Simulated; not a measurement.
# C6H5N: geometry optimisation from a Python script

What geometry does C6H5N take? Aim: a geometry optimisation, for C6H5N, run from a script. SMILES: N#CC1=CC=CC1.

Program: an electronic-structure code, driven from Python. Level of theory: PBE0/cc-pVDZ. These are calculated values, not measurements.

## (1) Starting point

Bond lengths: N1–C2 1.160 Å, C2–C3 1.412 Å, C3–C4 1.342 Å, C4–C5 1.441 Å, C5–C6 1.341 Å, C3–C7 1.501 Å, C6–C7 1.504 Å, C4–H8 1.081 Å, C5–H9 1.080 Å, C6–H10 1.080 Å, C7–H11 1.094 Å, C7–H12 1.094 Å. Angles (14 of 19 angles, heavy atoms first): N1–C2–C3 179.7°, C2–C3–C4 125.6°, C2–C3–C7 124.5°, C4–C3–C7 109.9°, C3–C4–C5 109.3°, C4–C5–C6 109.4°, C5–C6–C7 109.8°, C3–C7–C6 101.7°, C3–C4–H8 126.8°, C5–C4–H8 124.0°, C4–C5–H9 124.3°, C6–C5–H9 126.3°, C5–C6–H10 125.7°, C7–C6–H10 124.6°.

The script holds or builds the structure itself.

## (2) The script

The input, opt_c6h5n.py:

```python
'''Minimum-energy structure of C6H5N.'''

import itertools
import warnings

import dft as az
from ase.data import atomic_numbers, covalent_radii
import numpy as np
import pandas as pd

GEOMETRY = '''
N     3.40850   -0.05160   -0.00500
C     2.25040    0.01300   -0.01190
C     0.83990    0.08410   -0.01900
C     0.11490    1.19560   -0.21950
C    -1.28710    0.86790   -0.15350
C    -1.42670   -0.44390    0.08740
C    -0.07200   -1.08740    0.19950
H     0.49410    2.19060   -0.40340
H    -2.08600    1.58360   -0.28120
H    -2.36490   -0.96950    0.18760
H     0.06820   -1.52980    1.19070
H     0.06070   -1.85260   -0.57170
'''

warnings.simplefilter('ignore', az.DeckWarning)

geometry = az.Crystal.molecule()
for line in GEOMETRY.strip().splitlines():
    symbol, *xyz = line.split()
    geometry = geometry.atom(symbol, [float(v) for v in xyz])

model = (
    geometry.calculation()
    .basis(gaussian='cc-pVDZ')
    .functional('pbe0')
)
symbols = [site.symbol for site in geometry.cartesian_sites]
start = np.array([site.position_ang for site in geometry.cartesian_sites], dtype=float)
def progress(event):
    if event['event'] == 'relax_step':
        row = event['data']
        print(f'step {row["step"]:3d}  E = {row["lagrangian_ev"]:.6f} eV  largest force component {row["allowed_force_max_ev_ang"]:.4f} eV/A')


rep = model.relax(force_tolerance=0.02).session().plan().execute(on_event=progress).report
end = np.array(rep['positions_ang'])

for key in ('converged', 'free_energy_ev', 'reference_energy_ev', 'n_frozen', 'n_occupied', 'n_virtual'):
    print(f'{key:22s} {rep[key]}')

# pairs closer than 1.2 times the sum of covalent radii, before or after
radius = [covalent_radii[atomic_numbers[s]] for s in symbols]
span = lambda where, i, j: np.linalg.norm(where[i] - where[j])
bonded = [(i, j) for i, j in itertools.combinations(range(len(symbols)), 2) if min(span(start, i, j), span(end, i, j)) < 1.2 * (radius[i] + radius[j])]
print('pair        before    after (A)')
for i, j in bonded:
    print(f'{symbols[i]}{i}-{symbols[j]}{j}'.ljust(10), f'{span(start, i, j):8.4f} {span(end, i, j):8.4f}')

charges = rep['charge_distribution']
table = pd.DataFrame({'atom': symbols, 'mulliken': charges['mulliken_charges_e'], 'lowdin': charges['lowdin_charges_e']})
print(table.round(3).to_string())
print('dipole (e A):', np.round(charges['dipole_moment_e_ang'], 4) + 0.0)
with open('c6h5n_opt.xyz', 'w') as handle:
    handle.write(f'{len(symbols)}\nrelaxed C6H5N\n')
    handle.writelines(f'{s:2s} {x:11.6f} {y:11.6f} {z:11.6f}\n' for s, (x, y, z) in zip(symbols, end))
```

## (3) What the engine is handed

The package turns the script's settings into the engine's input:

```yaml
crystal:
  periodic: [false, false, false]
  atoms:
    - { symbol: "N", position_ang: [3.4085, -0.0516, -0.005] }
    - { symbol: C, position_ang: [2.2504, 0.013, -0.0119] }
    - { symbol: C, position_ang: [0.8399, 0.0841, -0.019] }
    - { symbol: C, position_ang: [0.1149, 1.1956, -0.2195] }
    - { symbol: C, position_ang: [-1.2871, 0.8679, -0.1535] }
    - { symbol: C, position_ang: [-1.4267, -0.4439, 0.0874] }
    - { symbol: C, position_ang: [-0.072, -1.0874, 0.1995] }
    - { symbol: H, position_ang: [0.4941, 2.1906, -0.4034] }
    - { symbol: H, position_ang: [-2.086, 1.5836, -0.2812] }
    - { symbol: H, position_ang: [-2.3649, -0.9695, 0.1876] }
    - { symbol: H, position_ang: [0.0682, -1.5298, 1.1907] }
    - { symbol: H, position_ang: [0.0607, -1.8526, -0.5717] }
basis:
  gaussian:
    orbitals: cc-pVDZ
hamiltonian:
  xc: pbe0
relax:
  f_tol: 0.02
```

## (4) Launch

Command:

```bash
python opt_c6h5n.py
```

Q: Predict the main results. Wanted: total energy; dipole moment; moves of the relaxation; energy gained; last largest force component.

As calculated:

| quantity | value |
| --- | --- |
| total energy | -7783.2830 eV |
| dipole moment | 4.40 D |
| moves of the relaxation | 4 |
| energy gained | 0.042 eV |
| last largest force component | 0.0088 eV/Å |

What this shows: The relaxed geometry gives a rotational constant B of 1904.8 MHz for the commonest isotopes; measured is 1904.25 MHz (“Interstellar Detection of 2-Cyanocyclopentadiene, C5H5CN, a Second Five-Membered Ring Toward TMC-1”, 2021, arxiv:2102.09595), a miss of +0.0 %. Ground-state constants hold zero-point motion. The relaxation took 4 moves; the largest shift is 0.048 Å, of atom 1 (N). What to keep in mind:
- The end point is the stationary point reached from this start; no frequency run checks that it is a minimum, and the basis set is modest.
- The Löwdin charges here are taken after orthogonalising the functions within each atom; they differ from plain Löwdin charges, and their signs can be unphysical.

**Sources of the measured values.**

Cavity Fourier transform microwave spectroscopy gives the rotational constants of the ground vibrational state, fitted with a Watson A-reduced Hamiltonian. For molecules made in a discharge of benzene and nitrogen, A = 8352.98 ± 0.02, B = 1904.2514 ± 0.0003 and C = 1565.3659 ± 0.0003 MHz [1]. A discharge of dicyclopentadiene and acetonitrile gives 8352.981 ± 0.010, 1904.2522 ± 0.0002 and 1565.3652 ± 0.0002 MHz [2]. The two sets differ by less than 1 kHz in B and C, about twice the combined standard uncertainty. An earlier study tabulated for comparison has A about 1 MHz higher [1], well outside the stated errors.

These constants are averages over zero-point vibration. Those of the equilibrium structure should be larger by roughly 0.5 to 1 %, which is many thousands of times the experimental uncertainty in B and C.

The hyperfine structure in the same spectra yields the ¹⁴N quadrupole coupling along the inertial axes: χaa = −4.1796 ± 0.0021 and χbb = 2.3052 ± 0.0026 MHz [1], against −4.1810 ± 0.0011 and 2.3016 ± 0.0014 MHz [2]. The differences are comparable to the uncertainties.

Earlier microwave work, quoted in both papers, gives a dipole component of 4.15 ± 0.15 D along the a axis [1, 2]. This is one component, to be compared with the calculated μa and not with the total moment.

Mass-selected threshold photoelectron spectroscopy of pyrolysis products gives an adiabatic ionization energy of 9.14 ± 0.02 eV, a considerable revision of the earlier value [3]. The spectrum also contains the 2-cyano isomer and two ethynylpyrroles, and the bands were assigned with the help of computations and Franck–Condon simulations [3]. The matching calculated quantity takes neutral and cation each at its own relaxed geometry, with zero-point energies included; a vertical ionization energy lies higher.

Sources

[1] "Interstellar Detection of the Highly Polar Five-Membered Ring Cyanocyclopentadiene" (2020, arXiv:2009.13546)
[2] "Interstellar Detection of 2-Cyanocyclopentadiene, C$_5$H$_5$CN, a Second Five-Membered Ring Toward TMC-1" (2021, arXiv:2102.09595)
[3] "Decomposition of Picolyl Radicals at High Temperature: A Mass Selective Threshold Photoelectron Spectroscopy Study" (2019, doi:10.1002/chem.201903937)

From “Interstellar Detection of 2-Cyanocyclopentadiene, C5H5CN, a Second Five-Membered Ring Toward TMC-1”, 2021, arxiv:2102.09595, for the gas of C6H5N: rotational constant 1904.25 ± 0.0002 MHz.

Run times: of two timed runs behind this (inputs of 12 atoms), the shorter took 45 s of wall time and the longer 46 s, on one thread of Arm Neoverse V1. The hosts were shared, so the times are rough. The program was a development build.
